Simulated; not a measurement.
# Cu in [Ar] 3d10 4s1: an all-electron calculation

Aim: the levels, the sizes of the orbitals and the parts of the energy of neutral copper.

Program: a radial shooting solver on a logarithmic mesh, Libxc functionals. Level of theory: scalar-relativistic Kohn-Sham, MS2 meta-GGA, spin-polarised, spherical densities, finite nucleus; open shells are filled with parallel spins first. These are calculated values, not measurements, unless marked.

## 1. The atom as given

| Item | Value |
| --- | --- |
| element | copper (Z = 29) |
| charge | 0 |
| electrons | 29 |
| configuration | [Ar] 3d10 4s1 |
| nuclear rms radius | 3.8823 fm |

Outer shells as boxes (Hund's rule):

Cu
```
[Ar] core
3d [↑↓][↑↓][↑↓][↑↓][↑↓]
4s [↑ ]
```

## 2. The run

Settings of this run:

```text
Z 29
configuration [Ar] 3d10 4s1
relativity scalar-relativistic
functional ms2,regtpss
spin polarised
nucleus finite rms 3.8823 fm
c 137.035999084
```

**Question.** What will this run give?

**Answer**, as computed:

```
                        quantity                   value
                    total energy     -1654.90921 hartree
exchange-correlation share of it                  4.08 %
                            −T/E                  1.0149
          highest occupied level      3d down, -4.838 eV
    most extended occupied level  4s up, <r> = 2.89 bohr
 radius at density 0.001 e/bohr³               4.09 bohr
    maxima of the radial density                       3
         ionisation energy, NIST         7.726 (exp.) eV
```

What this shows: The radial density shows 3 maxima for 4 occupied principal shells; where shells overlap, one shows as a shoulder or not at all. Relativity lifts −T/E to 1.015. Minus the highest eigenvalue, 4.838 eV, is 63 % of the tabulated ionisation energy (7.726 eV); the potential of a semilocal functional falls off too fast, so its top eigenvalue is too shallow. 

**Sources of the measured values.**

From NIST: ionisation energy of Cu 7.72638 eV.

The run behind this took 0.14 s (wall time) on one thread (processor not recorded).
